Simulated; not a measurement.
Crystal: VOs.

```
Os V
1.0
     2.76341    0.00000    0.00000
    -1.38171    2.39318    0.00000
     0.00000    0.00000    4.25802
Os V
1 1
Direct
  0.00000 0.00000 0.50000
  0.66667 0.33333 0.00000
```

The cell comes from a database or a generator and needn't be the stable form of this composition.

Alike in all runs: program unnamed; functional PBEsol; potentials or basis all-electron LAPW, scalar-relativistic; cutoff 272 eV (chosen from the basis error); basis error allowed 0.001 eV/atom; k mesh 8 × 8 × 5; occupations fermi-dirac, width 0.05 eV.

The same cell was started in several ways:

| start | free energy over the lowest (meV/atom) | net moment (μB) | site or absolute moments (μB) | gap |
| --- | --- | --- | --- | --- |
| non-collinear spin, random start of up to 2.31 μB | 0.0 | 0.60 | absolute 0.64 | none (metal or under the smearing width) |
| no spin polarisation | 4.8 | - | - | none (metal or under the smearing width) |
| collinear spin, ferrimagnetic start of up to 1 μB | 0.0 | -0.60 | Os +0.00; V -0.53 | none (metal or under the smearing width) |
| collinear spin, antiferromagnetic start of up to 2 μB | 0.0 | -0.60 | Os +0.00; V -0.53 | none (metal or under the smearing width) |
| non-collinear spin, antiferromagnetic start of up to 2 μB | 0.0 | 0.60 | absolute 0.64 | none (metal or under the smearing width) |
| collinear spin, ferromagnetic start of up to 2 μB | 0.0 | 0.60 | Os -0.00; V +0.53 | none (metal or under the smearing width) |
| collinear spin, random start of up to 2.31 μB | 0.0 | 0.60 | Os -0.00; V +0.53 | none (metal or under the smearing width) |

Allowing spin polarisation gains 5 meV/atom. A still lower state may exist.

Caveats: the k mesh is thin for a metal, which can move the energy by tens of meV per atom; the magnetic state may not be the lowest (some runs); the starting moments weren't kept (some runs).

Run times: 7 timed runs behind this (PBEsol single point; inputs of 2 atoms) needed 11 s to 2.3 min of wall time each (median 28 s), on 2 threads of Arm Neoverse V1. Launch command: `dft run input.yaml --threads 2 --pin off --max-ram 6144MiB --backend cpu --events-out ev --progress --plain --runs-dir out`. The hosts were shared, and the program was a development build.
